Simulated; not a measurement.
**MgBr2: a trial structure relaxed**

Where does MgBr2 go from the start given, cadmium chloride type (R-3m, No. 166)?

Method: DFT PBE, scalar-relativistic, plane waves, PAW.

## Step 1: The system as given

The structure is trigonal, space group R-3m (No. 166). Conventional cell: a = 4.005 Å, b = 4.005 Å, c = 18.143 Å, α = 90.00°, β = 90.00°, γ = 120.00°. Around Mg (site symmetry -3m) lie 6 Br at 2.76 Å. Br (site symmetry 3m) has 3 Mg at 2.76 Å as nearest neighbours.

Structure file:

```cif
data_structure
_symmetry_space_group_name_H-M 'R-3m:H'
_symmetry_Int_Tables_number 166
_cell_length_a 4.0047
_cell_length_b 4.0047
_cell_length_c 18.1427
_cell_angle_alpha 90.000
_cell_angle_beta 90.000
_cell_angle_gamma 120.000
_cell_volume 251.98
loop_
_atom_site_label
_atom_site_type_symbol
_atom_site_symmetry_multiplicity
_atom_site_Wyckoff_symbol
_atom_site_fract_x
_atom_site_fract_y
_atom_site_fract_z
_atom_site_occupancy
Mg1 Mg 3 a 0.00000 0.00000 0.00000 1
Br1 Br 6 c 0.00000 0.00000 0.75000 1
```

This is candidate A: cadmium chloride type (R-3m, No. 166).

## Step 2: Probe: one point at the start (candidate A)

The input, input.yaml:

```yaml
crystal:
  lattice:
    - [2.0023403835, 1.1560517594, 6.0475801827]
    - [-2.0023403835, 1.1560517594, 6.0475801827]
    - [0.0, -2.3121035189, 6.0475801827]
  atoms:
    - { symbol: Mg, position: [0.0, 0.0, 0.0] }
    - { symbol: Br, position: [0.75, 0.75, 0.75] }
    - { symbol: Br, position: [0.25, 0.25, 0.25] }
basis:
  ecutwfc: 420
kpoints:
  mp_grid: { grid: [6, 6, 6] }
hamiltonian:
  xc: pbe
scf:
  occupations: { method: gaussian, width: 0.1 }
  lower_state_search: "off"
output:
  forces: true
  stress: true
  eigenvalues: true
```

The run is started by

```sh
$ dft run input.yaml --threads 1 --pin off --max-ram 2560MiB --backend cpu --events-out ev --progress --plain --runs-dir out
```

The program printed, shortened:

```text
[...]
SCF converged after 6 iterations
Free energy (F): -7494.583320 eV
[...]
E sigma→0 (E₀):  -7494.583320 eV
Fermi energy:    4.331089 eV
[...]
--- Forces (eV/Å), atoms counted from 1 ---
  atom   1  Mg    -0.00000000    -0.00000000     0.00000000
  atom   2  Br     0.00000000     0.00000000    -0.43598547
  atom   3  Br    -0.00000000    -0.00000000     0.43598547
[...]
--- Stress (GPa, compression-positive) ---
       -2.198136       0.000000       0.000000
        0.000000      -2.198136      -0.000000
        0.000000      -0.000000      -0.116816
  P = ⅓ Tr σ = -1.5044 GPa (-15.044 kbar)
--- Band table (eV; the first three rows and the last of 32) ---
  k-point 0: bands = ["-72.3809", "-39.1402", "-39.1301", "-39.1301", "-11.3135", "-10.6576", "-0.8383", "1.6060", "1.6060", "2.0618", "2.0618", "2.5324", "6.1298", "7.9032", "10.4599", "10.4599"]
[...]
```

Wall time 2.4 s (1 thread of Intel Xeon Platinum 8259CL at 2.50GHz (Skylake/Cascade Lake), shared host); peak memory 0.39 GiB.

From the probe: pressure -1.5 GPa, largest force 0.44 eV/Å, gap on this mesh 3.60 eV. With stress or forces this large, a rough relaxation on a coarse mesh goes ahead of the careful one.

## Step 3: Coarse relaxation (candidate A)

input.yaml: that of step 2 with these lines changed.

```diff
@@ -22 +22,6 @@
   eigenvalues: true
+relax:
+  adjacent_minimum: "off"
+  f_tol: 0.04
+  max_steps: 70
+  cell: { stress_tol: 0.4 }
```

The run is started by

```sh
$ dft run input.yaml --threads 1 --pin off --max-ram 2560MiB --backend cpu --events-out ev --progress --plain --runs-dir out
```

The program printed:

```text
Warning: RAYON_NUM_THREADS=1 ignored (pool sized by the plan → 1); use --threads N
basis.fft_grid_basis auto: the FFT boxes are laid along the combinations [[1, 0, -1], [0, 1, -1], [0, 0, 1]] of the cell's own vectors, 4.005, 4.005 and 6.474 Å long. The dense box has 27×27×45 points. Along the cell's own vectors, as sized, it would have 45×45×45, 2.78 times as many. Of the 12 symmetry operations that the crystal satisfies within crystal.symmetry.tolerance (time reversal apart; of a slab, those that keep its plane) the dense box along the cell's own vectors carries 12, and the one as laid loses 8 of those. basis.fft_grid_basis: typed keeps the cell's own vectors: state it where this run's energies or levels are differenced outside the engine with another run's, or held beside a run that keeps those vectors.
Engine: dft, x86_64-unknown-linux-gnu
Pseudopotentials: kind: paw
Pseudopotential: Mg, paw, valence charge 10, recommended cutoff 420 eV (normal), Mg.paw
Pseudopotential: Br, paw, valence charge 7, recommended cutoff 420 eV (normal), Br.paw
Functional definition: PBE
  parameter kappa = 0.804
  parameter beta = 0.06672455060314922
  exchange = pbe_x(kappa = kappa, mu = beta*pi^2/3)
  correlation = pbe_c(beta = beta)
Crystal: 3 atoms, lattice volume = 83.994 Å³
Basis set: ecut = 420 eV, 1659 PW (Γ), FFT grids on a1−a3, a2−a3, a3, exchange–correlation on 54×54×90 points (8 copies of the dense FFT grid, shifted against one another)
Bands: 16, of which v1, the nominal top of the filled ones, is band 12 counted from 1 (11 counted from 0)
Symmetry: 12 space group operations
Space group: R-3m (ITA 166), of the structure as read, at distance tolerance 4.4e-5 Å
k-points: 32 of 216
Non-local potential: Mg, projectors of the file, l = 0: 3, l = 1: 2, l = 2: 1
Non-local potential: Br, projectors of the file, l = 0: 2, l = 1: 2, l = 2: 2
PAW form: soft (Blöchl's): semilocal exchange-correlation on the pseudo side does not see the compensation charge
PAW one-centre angular grid: Mg, 110 points (default); XC on 64 Gauss nodes
PAW one-centre angular grid: Br, 110 points (default); XC on 64 Gauss nodes
Initial density: superposition of atomic densities (neutral atoms: chi_scale 0, normalization atom), corrected by the library's trained network
Initial wavefunctions: pseudopotential atomic-orbital guess
Functional: x = pbe(κ = 0.804, μ = 0.2195149727645171), c = pbe(β = 0.06672455060314922)
SCF iter   1: F=—  HF=-7494.582933 eV  |F-HF|=—  |Δ(HF+E_count)|=         —  Δρ=6.11e-4  dr2=3.06e-4  ethr=1.77e-3  ⟨swp⟩=7.8  Hψ=2960  notcnv=0
preconditioner: auto → none  [insulator: Δε(μ)=3.594 eV  Ē_g=11.497 eV  σ=0.100 eV  W_gap=1.00  n_scr=16 (ndim 8)  ℏωp=16.2 eV  f_vac=0.035  D(μ)=0.00/eV (n_scr^D=0)  ε∞_Penn≈3.0]
SCF iter   2: F=—  HF=-7494.583268 eV  |F-HF|=—  |Δ(HF+E_count)|=   3.35e-4  Δρ=2.90e-4  dr2=6.36e-5  ethr=1.28e-6  ⟨swp⟩=3.7  Hψ=1395  notcnv=0
SCF iter   3: F=—  HF=-7494.583297 eV  |F-HF|=—  |Δ(HF+E_count)|=   2.95e-5  Δρ=1.52e-4  dr2=1.01e-5  ethr=2.65e-7  ⟨swp⟩=2.0  Hψ=703  notcnv=0
SCF iter   4: F=—  HF=-7494.583316 eV  |F-HF|=—  |Δ(HF+E_count)|=   1.84e-5  Δρ=6.48e-5  dr2=1.64e-6  ethr=4.22e-8  ⟨swp⟩=2.0  Hψ=703  notcnv=0
iter 5 did not close the SCF: its close was put off for the readings that it lacked (scf_convergence_deferred on its scf_iter line)
SCF iter   5: F=-7494.583320 eV  HF=-7494.583320 eV  |F-HF|=1.64e-7  |Δ(HF+E_count)|=   4.51e-6  Δρ=1.27e-5  dr2=7.00e-8  ethr=6.84e-9  ⟨swp⟩=2.0  Hψ=754  notcnv=0
SCF iter   6: F=-7494.583320 eV  HF=-7494.583320 eV  |F-HF|=4.32e-10  |Δ(HF+E_count)|=   1.92e-7  Δρ=1.33e-6  dr2=1.60e-9  ethr=2.92e-10  ⟨swp⟩=3.5  Hψ=2222  notcnv=0
SCF 1 converged in 6 iterations: F = -7494.583320 eV  dr2 = 1.60e-9
relax step   1: F+E_penalty+E_count = -7494.58332039 eV  Δ(F+E_penalty+E_count) = +0.000e0 eV  max|allowed force component| = 4.360e-1 eV/Å  Δτ_max = 0.0000 Å  P = -1.504 GPa  Ω = 83.994 Å³  (6 SCF iters, dr2 threshold 1.00e-7 eV, accepted)
Crystal: 3 atoms, lattice volume = 86.731 Å³
Basis set: ecut = 420 eV, 1725 PW (Γ), FFT grids on a1−a3, a2−a3, a3, exchange–correlation on 54×54×90 points (8 copies of the dense FFT grid, shifted against one another)
Initial density: handed on by an earlier stage of this run
Initial wavefunctions: those handed on with the density
iter 1 solved again at ethr=1.01e-4 eV; its pass at ethr=3.10e-3 eV (dr2=2.42e-2 eV) is discarded
SCF iter   1: F=—  HF=-7494.620034 eV  |F-HF|=—  |Δ(HF+E_count)|=         —  Δρ=4.83e-3  dr2=2.34e-2  ethr=1.01e-4  ⟨swp⟩=2.6  Hψ=3856  notcnv=0
preconditioner: auto → none  [insulator: Δε(μ)=4.077 eV  Ē_g=11.801 eV  σ=0.100 eV  W_gap=1.00  n_scr=16 (ndim 8)  ℏωp=15.9 eV  f_vac=0.109  D(μ)=0.00/eV (n_scr^D=0)  ε∞_Penn≈2.8]
SCF iter   2: F=—  HF=-7494.615016 eV  |F-HF|=—  |Δ(HF+E_count)|=   5.02e-3  Δρ=2.19e-3  dr2=4.14e-3  ethr=9.73e-5  ⟨swp⟩=2.0  Hψ=694  notcnv=0
SCF iter   3: F=—  HF=-7494.614579 eV  |F-HF|=—  |Δ(HF+E_count)|=   4.37e-4  Δρ=9.60e-4  dr2=7.38e-4  ethr=1.72e-5  ⟨swp⟩=2.0  Hψ=686  notcnv=0
SCF iter   4: F=—  HF=-7494.614555 eV  |F-HF|=—  |Δ(HF+E_count)|=   2.40e-5  Δρ=1.78e-4  dr2=1.73e-5  ethr=3.08e-6  ⟨swp⟩=2.0  Hψ=710  notcnv=0
SCF iter   5: F=—  HF=-7494.614577 eV  |F-HF|=—  |Δ(HF+E_count)|=   2.20e-5  Δρ=3.80e-5  dr2=8.71e-7  ethr=7.22e-8  ⟨swp⟩=2.1  Hψ=725  notcnv=0
SCF iter   6: F=-7494.614577 eV  HF=-7494.614577 eV  |F-HF|=7.79e-9  |Δ(HF+E_count)|=   2.66e-7  Δρ=4.60e-6  dr2=9.56e-9  ethr=1.25e-9  ⟨swp⟩=7.1  Hψ=2686  notcnv=0
SCF 2 converged in 6 iterations: F = -7494.614577 eV  dr2 = 9.56e-9
relax step   2: F+E_penalty+E_count = -7494.61457722 eV  Δ(F+E_penalty+E_count) = -3.126e-2 eV  max|allowed force component| = 4.735e-1 eV/Å  Δτ_max = 0.1908 Å  P = +1.041 GPa  Ω = 86.731 Å³  energy of the carried Pulay correction = -1.487e-4 eV  (6 SCF iters, dr2 threshold 3.00e-7 eV, accepted)
Crystal: 3 atoms, lattice volume = 86.141 Å³
Basis set: ecut = 420 eV, 1713 PW (Γ), FFT grids on a1−a3, a2−a3, a3, exchange–correlation on 54×54×90 points (8 copies of the dense FFT grid, shifted against one another)
iter 1 solved again at ethr=2.41e-5 eV; its pass at ethr=3.10e-3 eV (dr2=5.78e-3 eV) is discarded
SCF iter   1: F=—  HF=-7494.667121 eV  |F-HF|=—  |Δ(HF+E_count)|=         —  Δρ=2.12e-3  dr2=6.16e-3  ethr=2.41e-5  ⟨swp⟩=2.5  Hψ=3658  notcnv=0
preconditioner: auto → none  [insulator: Δε(μ)=4.075 eV  Ē_g=11.716 eV  σ=0.100 eV  W_gap=1.00  n_scr=16 (ndim 8)  ℏωp=16.0 eV  f_vac=0.072  D(μ)=0.00/eV (n_scr^D=0)  ε∞_Penn≈2.9]
SCF iter   2: F=—  HF=-7494.666016 eV  |F-HF|=—  |Δ(HF+E_count)|=   1.11e-3  Δρ=9.99e-4  dr2=1.28e-3  ethr=2.41e-5  ⟨swp⟩=2.0  Hψ=696  notcnv=0
SCF iter   3: F=—  HF=-7494.665858 eV  |F-HF|=—  |Δ(HF+E_count)|=   1.58e-4  Δρ=5.16e-4  dr2=2.10e-4  ethr=5.35e-6  ⟨swp⟩=2.0  Hψ=689  notcnv=0
SCF iter   4: F=—  HF=-7494.665898 eV  |F-HF|=—  |Δ(HF+E_count)|=   4.05e-5  Δρ=2.26e-4  dr2=3.97e-5  ethr=8.74e-7  ⟨swp⟩=2.0  Hψ=708  notcnv=0
SCF iter   5: F=—  HF=-7494.665904 eV  |F-HF|=—  |Δ(HF+E_count)|=   5.58e-6  Δρ=5.08e-5  dr2=1.91e-6  ethr=1.65e-7  ⟨swp⟩=2.4  Hψ=740  notcnv=0
SCF iter   6: F=-7494.665905 eV  HF=-7494.665905 eV  |F-HF|=7.03e-9  |Δ(HF+E_count)|=   5.49e-7  Δρ=5.87e-6  dr2=2.81e-8  ethr=1.25e-9  ⟨swp⟩=7.3  Hψ=2717  notcnv=0
SCF 3 converged in 6 iterations: F = -7494.665905 eV  dr2 = 2.81e-8
relax step   3: F+E_penalty+E_count = -7494.66590452 eV  Δ(F+E_penalty+E_count) = -5.133e-2 eV  max|allowed force component| = 4.168e-2 eV/Å  Δτ_max = 0.0665 Å  P = -0.072 GPa  Ω = 86.141 Å³  energy of the carried Pulay correction = -1.170e-4 eV  (6 SCF iters, dr2 threshold 3.00e-7 eV, accepted)
Crystal: 3 atoms, lattice volume = 86.334 Å³
Basis set: ecut = 420 eV, 1737 PW (Γ), FFT grids on a1−a3, a2−a3, a3, exchange–correlation on 54×54×90 points (8 copies of the dense FFT grid, shifted against one another)
iter 1 solved again at ethr=4.14e-6 eV; its pass at ethr=3.10e-3 eV (dr2=9.93e-4 eV) is discarded
SCF iter   1: F=—  HF=-7494.679982 eV  |F-HF|=—  |Δ(HF+E_count)|=         —  Δρ=1.18e-3  dr2=1.06e-3  ethr=4.14e-6  ⟨swp⟩=2.4  Hψ=3930  notcnv=0
preconditioner: auto → none  [insulator: Δε(μ)=4.287 eV  Ē_g=11.722 eV  σ=0.100 eV  W_gap=1.00  n_scr=16 (ndim 8)  ℏωp=16.0 eV  f_vac=0.087  D(μ)=0.00/eV (n_scr^D=0)  ε∞_Penn≈2.9]
SCF iter   2: F=—  HF=-7494.680187 eV  |F-HF|=—  |Δ(HF+E_count)|=   2.05e-4  Δρ=5.89e-4  dr2=2.54e-4  ethr=4.14e-6  ⟨swp⟩=2.0  Hψ=688  notcnv=0
SCF iter   3: F=—  HF=-7494.680287 eV  |F-HF|=—  |Δ(HF+E_count)|=   9.97e-5  Δρ=3.18e-4  dr2=6.02e-5  ethr=1.06e-6  ⟨swp⟩=2.0  Hψ=691  notcnv=0
SCF iter   4: F=—  HF=-7494.680330 eV  |F-HF|=—  |Δ(HF+E_count)|=   4.33e-5  Δρ=3.95e-5  dr2=8.77e-7  ethr=2.51e-7  ⟨swp⟩=2.0  Hψ=710  notcnv=0
SCF iter   5: F=-7494.680331 eV  HF=-7494.680331 eV  |F-HF|=6.03e-9  |Δ(HF+E_count)|=   6.50e-7  Δρ=3.63e-6  dr2=1.17e-8  ethr=1.25e-9  ⟨swp⟩=7.3  Hψ=2674  notcnv=0
SCF 4 converged in 5 iterations: F = -7494.680331 eV  dr2 = 1.17e-8
relax step   4: F+E_penalty+E_count = -7494.68033093 eV  Δ(F+E_penalty+E_count) = -1.443e-2 eV  max|allowed force component| = 5.145e-2 eV/Å  Δτ_max = 0.0025 Å  P = -0.018 GPa  Ω = 86.334 Å³  energy of the carried Pulay correction = -1.274e-4 eV  (5 SCF iters, dr2 threshold 3.00e-7 eV, accepted)
Crystal: 3 atoms, lattice volume = 88.162 Å³
Basis set: ecut = 420 eV, 1745 PW (Γ), FFT grids on a1−a3, a2−a3, a3, exchange–correlation on 54×54×90 points (8 copies of the dense FFT grid, shifted against one another)
iter 1 solved again at ethr=1.02e-5 eV; its pass at ethr=3.10e-3 eV (dr2=2.44e-3 eV) is discarded
SCF iter   1: F=—  HF=-7494.686157 eV  |F-HF|=—  |Δ(HF+E_count)|=         —  Δρ=1.09e-3  dr2=2.44e-3  ethr=1.02e-5  ⟨swp⟩=1.7  Hψ=3720  notcnv=0
preconditioner: auto → none  [insulator: Δε(μ)=4.392 eV  Ē_g=11.718 eV  σ=0.100 eV  W_gap=1.00  n_scr=16 (ndim 8)  ℏωp=15.8 eV  f_vac=0.116  D(μ)=0.00/eV (n_scr^D=0)  ε∞_Penn≈2.8]
SCF iter   2: F=—  HF=-7494.685677 eV  |F-HF|=—  |Δ(HF+E_count)|=   4.80e-4  Δρ=6.26e-4  dr2=6.16e-4  ethr=1.01e-5  ⟨swp⟩=2.0  Hψ=699  notcnv=0
SCF iter   3: F=—  HF=-7494.685558 eV  |F-HF|=—  |Δ(HF+E_count)|=   1.19e-4  Δρ=3.31e-4  dr2=5.24e-5  ethr=2.57e-6  ⟨swp⟩=2.0  Hψ=678  notcnv=0
SCF iter   4: F=—  HF=-7494.685627 eV  |F-HF|=—  |Δ(HF+E_count)|=   6.84e-5  Δρ=6.24e-5  dr2=1.91e-6  ethr=2.19e-7  ⟨swp⟩=2.6  Hψ=842  notcnv=0
SCF iter   5: F=-7494.685628 eV  HF=-7494.685628 eV  |F-HF|=2.70e-8  |Δ(HF+E_count)|=   1.58e-6  Δρ=6.54e-6  dr2=3.09e-8  ethr=6.89e-10  ⟨swp⟩=5.3  Hψ=2930  notcnv=0
SCF 5 converged in 5 iterations: F = -7494.685628 eV  dr2 = 3.09e-8
relax step   5: F+E_penalty+E_count = -7494.68562831 eV  Δ(F+E_penalty+E_count) = -5.297e-3 eV  max|allowed force component| = 3.413e-2 eV/Å  Δτ_max = 0.0295 Å  P = -0.062 GPa  Ω = 88.162 Å³  energy of the carried Pulay correction = -2.245e-4 eV  (5 SCF iters, dr2 threshold 1.65e-7 eV, accepted)
Crystal: 3 atoms, lattice volume = 90.335 Å³
Basis set: ecut = 420 eV, 1769 PW (Γ), FFT grids on a1−a3, a2−a3, a3, exchange–correlation on 54×54×90 points (8 copies of the dense FFT grid, shifted against one another)
iter 1 solved again at ethr=1.52e-5 eV; its pass at ethr=3.10e-3 eV (dr2=3.65e-3 eV) is discarded
SCF iter   1: F=—  HF=-7494.689392 eV  |F-HF|=—  |Δ(HF+E_count)|=         —  Δρ=1.39e-3  dr2=3.38e-3  ethr=1.52e-5  ⟨swp⟩=2.8  Hψ=3954  notcnv=0
preconditioner: auto → none  [insulator: Δε(μ)=4.448 eV  Ē_g=11.719 eV  σ=0.100 eV  W_gap=1.00  n_scr=16 (ndim 8)  ℏωp=15.6 eV  f_vac=0.149  D(μ)=0.00/eV (n_scr^D=0)  ε∞_Penn≈2.8]
SCF iter   2: F=—  HF=-7494.688814 eV  |F-HF|=—  |Δ(HF+E_count)|=   5.79e-4  Δρ=7.77e-4  dr2=8.64e-4  ethr=1.41e-5  ⟨swp⟩=2.0  Hψ=692  notcnv=0
SCF iter   3: F=—  HF=-7494.688671 eV  |F-HF|=—  |Δ(HF+E_count)|=   1.43e-4  Δρ=4.24e-4  dr2=8.56e-5  ethr=3.60e-6  ⟨swp⟩=2.0  Hψ=677  notcnv=0
SCF iter   4: F=—  HF=-7494.688770 eV  |F-HF|=—  |Δ(HF+E_count)|=   9.87e-5  Δρ=8.72e-5  dr2=3.68e-6  ethr=3.57e-7  ⟨swp⟩=2.5  Hψ=828  notcnv=0
SCF iter   5: F=—  HF=-7494.688772 eV  |F-HF|=—  |Δ(HF+E_count)|=   2.13e-6  Δρ=9.70e-6  dr2=6.21e-8  ethr=1.53e-8  ⟨swp⟩=2.2  Hψ=775  notcnv=0
SCF iter   6: F=—  HF=-7494.688774 eV  |F-HF|=—  |Δ(HF+E_count)|=   1.97e-6  Δρ=1.99e-6  dr2=3.02e-9  ethr=2.59e-10  ⟨swp⟩=2.0  Hψ=841  notcnv=0
SCF iter   7: F=-7494.688774 eV  HF=-7494.688774 eV  |F-HF|=8.37e-11  |Δ(HF+E_count)|=   3.69e-9  Δρ=4.25e-7  dr2=9.85e-11  ethr=8.00e-12  ⟨swp⟩=5.5  Hψ=2228  notcnv=0
SCF 6 converged in 7 iterations: F = -7494.688774 eV  dr2 = 9.85e-11
relax step   6: F+E_penalty+E_count = -7494.68877388 eV  Δ(F+E_penalty+E_count) = -3.146e-3 eV  max|allowed force component| = 3.408e-3 eV/Å  Δτ_max = 0.0397 Å  P = +0.041 GPa  Ω = 90.335 Å³  energy of the carried Pulay correction = -3.373e-4 eV  (7 SCF iters, accepted)
Basis set: ecut = 420 eV, 1769 PW (Γ), FFT grids on a1−a3, a2−a3, a3, exchange–correlation on 54×54×100 points (8 copies of the dense FFT grid, shifted against one another)
Initial wavefunctions: pseudopotential atomic-orbital guess (no wavefunctions were taken with the density)
iter 1 solved again at ethr=8.15e-7 eV; its pass at ethr=3.10e-3 eV (dr2=1.96e-4 eV) is discarded
SCF iter   1: F=—  HF=-7494.690355 eV  |F-HF|=—  |Δ(HF+E_count)|=         —  Δρ=1.31e-4  dr2=1.52e-6  ethr=8.15e-7  ⟨swp⟩=3.2  Hψ=4391  notcnv=0
preconditioner: auto → none  [insulator: Δε(μ)=4.447 eV  Ē_g=11.717 eV  σ=0.100 eV  W_gap=1.00  n_scr=16 (ndim 8)  ℏωp=15.6 eV  f_vac=0.144  D(μ)=0.00/eV (n_scr^D=0)  ε∞_Penn≈2.8]
SCF iter   2: F=—  HF=-7494.690439 eV  |F-HF|=—  |Δ(HF+E_count)|=   8.34e-5  Δρ=6.60e-5  dr2=3.81e-7  ethr=6.34e-9  ⟨swp⟩=2.0  Hψ=864  notcnv=0
SCF iter   3: F=—  HF=-7494.690473 eV  |F-HF|=—  |Δ(HF+E_count)|=   3.46e-5  Δρ=5.69e-6  dr2=4.02e-8  ethr=1.59e-9  ⟨swp⟩=2.0  Hψ=864  notcnv=0
SCF iter   4: F=—  HF=-7494.690473 eV  |F-HF|=—  |Δ(HF+E_count)|=   1.13e-7  Δρ=2.03e-6  dr2=5.50e-9  ethr=1.68e-10  ⟨swp⟩=2.0  Hψ=690  notcnv=0
SCF iter   5: F=-7494.690473 eV  HF=-7494.690473 eV  |F-HF|=1.53e-10  |Δ(HF+E_count)|=   6.64e-9  Δρ=5.53e-7  dr2=2.44e-10  ethr=8.00e-12  ⟨swp⟩=6.4  Hψ=2337  notcnv=0
SCF 7 converged in 5 iterations: F = -7494.690473 eV  dr2 = 2.44e-10
relax step   7: F+E_penalty+E_count = -7494.69047326 eV  Δ(F+E_penalty+E_count) = -1.699e-3 eV  max|allowed force component| = 3.366e-3 eV/Å  Δτ_max = 0.0000 Å  P = +0.080 GPa  Ω = 90.335 Å³  stress off target by 1.81e-1 GPa  SCF on the basis re-selected at this cell (its energy is not comparable with the rows above)  (5 SCF iters)
basis re-selected at this cell: Δ(F+E_penalty+E_count) = -1.699e-3 eV, ΔP = +0.039 GPa vs the last step (what re-selecting the basis moved, of the pressure what is left beyond the Pulay correction that the steps carried, after the strain that the cell walked since its last selection, with what the two solves' SCF thresholds leave and, on support functions, any second-order correction that the steps lacked; it is no measure of the basis error at this ecutwfc). The dense FFT grid was sized anew with the basis: this SCF ran on 27×27×50 points, the steps before it on 27×27×45, so part of this shift can come from that change (see relax.cell in the input reference). This SCF's stress stands 1.81e-1 GPa from its target on what of the cell is left free (relax.cell.stress_tol is 4.00e-1 GPa) and its largest allowed force component is 3.37e-3 eV/Å (relax.f_tol is 4.00e-2 eV/Å): within both
SCF converged after 5 iterations
Free energy (F): -7494.690473 eV
Harris-Foulkes:  -7494.690473 eV  (|F-HF|=1.53e-10)
Internal energy: -7494.690473 eV  (E = F + TS)
E sigma→0 (E₀):  -7494.690473 eV
Fermi energy:    3.581939 eV
--- Per-component energies (eV) ---
  E_band       = -429.444498
  E_kinetic    = 343.328868
  E_local      = -2643.469166  (includes V_loc(G=0)·N_el)
  E_nonlocal   = 235.981938
  E_hartree    = 966.158315
  E_xc         = -558.481059
  E_vxc        = -245.157113  (∫ρ·V_xc dr)
  E_paw        = -4786.290922  (= ΣΔE_a)
  E_vpaw       = -52.446036  (= ΣTr[D̂ρ^β])
  E_aug_tail   = -0.000007  (compensation charges beyond the density's cutoff)
  E_ewald      = -1051.918439
  E_smearing   = -0.000000  (= −TS)
  E_closure    = 0.000000  (closes the sum)
  Σ components = -7494.690473   (vs F -7494.690473, Δ=0.00e0)
--- Forces (eV/Å), atoms counted from 1 ---
  atom   1  Mg     0.00000000     0.00000000    -0.00000000
  atom   2  Br    -0.00000000    -0.00000000     0.00336598
  atom   3  Br     0.00000000     0.00000000    -0.00336598
  max |Σ_I F_I| component: 9.25e-18 eV/Å
--- Stress (GPa, compression-positive) ---
        0.029466       0.000000      -0.000000
        0.000000       0.029466      -0.000000
       -0.000000      -0.000000       0.180637
  P = ⅓ Tr σ = 0.0799 GPa (0.799 kbar)
--- Band table (eV; the first three rows and the last of 32) ---
  k-point 0: bands = ["-72.8775", "-39.6336", "-39.6290", "-39.6290", "-12.1358", "-11.5972", "-1.5147", "1.0146", "1.0146", "1.2944", "1.3577", "1.3577", "5.8044", "7.4330", "10.1796", "10.1796"]
  k-point 1: bands = ["-72.8775", "-39.6335", "-39.6296", "-39.6292", "-12.0193", "-11.5439", "-1.3732", "0.1955", "0.6325", "0.8049", "1.2619", "1.2846", "6.7628", "8.2739", "9.1978", "10.4290"]
  k-point 2: bands = ["-72.8775", "-39.6333", "-39.6308", "-39.6295", "-11.7506", "-11.4528", "-1.4176", "-0.8569", "-0.0266", "0.4633", "1.0317", "1.0472", "7.2584", "8.3661", "9.5486", "10.3783"]
  k-point 31: bands = ["-72.8775", "-39.6336", "-39.6290", "-39.6290", "-12.0998", "-11.6421", "-1.1756", "0.6321", "1.0374", "1.0374", "1.3301", "1.3301", "6.6702", "7.3744", "10.0909", "10.2631"]
--- Relaxed structure (6 steps of the walk, 6 accepted, 1 SCFs on fresh bases) ---
  F+E_penalty+E_count = -7494.69047326 eV   max|allowed force component| = 3.366e-3 eV/Å   (the final SCF, on the basis selected at the relaxed cell)
  cell:  # Å, volume = 90.3348 Å³
    - [1.9427903147964096, 1.1216705112076637, 6.908960354750134]
    - [-1.9427903147964096, 1.1216705112076637, 6.908960354750134]
    - [-5.19001373678793e-36, -2.24334102247245, 6.90896035474086]
  atoms:
    - { symbol: Mg, position: [-2.3903823561579205e-19, -2.390382356157923e-19, -2.3903823563052585e-19] }
    - { symbol: Br, position: [0.7391971266257051, 0.7391971266257051, 0.7391971266257052] }
    - { symbol: Br, position: [0.2608028733742947, 0.2608028733742947, 0.26080287337429475] }
```

It took 18 s on 1 thread of Intel Xeon Platinum 8259CL at 2.50GHz (Skylake/Cascade Lake), shared host; peak memory 0.43 GiB.

Relaxation path:

```
step  E - E(step 1) (eV/cell)  largest force component (eV/Å)  pressure (GPa)  volume (Å³)
   1                   0.0000                          0.4360           -1.50        83.99
   2                  -0.0313                          0.4735            1.04        86.73
   3                  -0.0826                          0.0417           -0.07        86.14
   4                  -0.0970                          0.0514           -0.02        86.33
   5                  -0.1023                          0.0341           -0.06        88.16
   6                  -0.1055                          0.0034            0.04        90.33
   7                  -0.1072                          0.0034            0.08        90.33
```

Step 1 is the start. Step 7 repeats the geometry before it on a plane-wave basis chosen anew for that cell, so its energy need not be comparable with the rows above.

Lengths and angles in the start's conventional setting:

|  | before | after | change |
| --- | --- | --- | --- |
| a (Å) | 4.005 | 3.886 | -3.0 % |
| b (Å) | 4.005 | 3.886 | -3.0 % |
| c (Å) | 18.143 | 20.727 | +14.2 % |
| volume (Å³/atom) | 28.00 | 30.11 | +7.5 % |
| shortest distance (Å) | 2.763 | 2.700 | -2.2 % |
| space group (0.01 Å) | R-3m | R-3m | same |

Forces and stress were held to the start's 12 operations: a distortion of lower symmetry was not tested.

(Continued in part 2 of 3.)
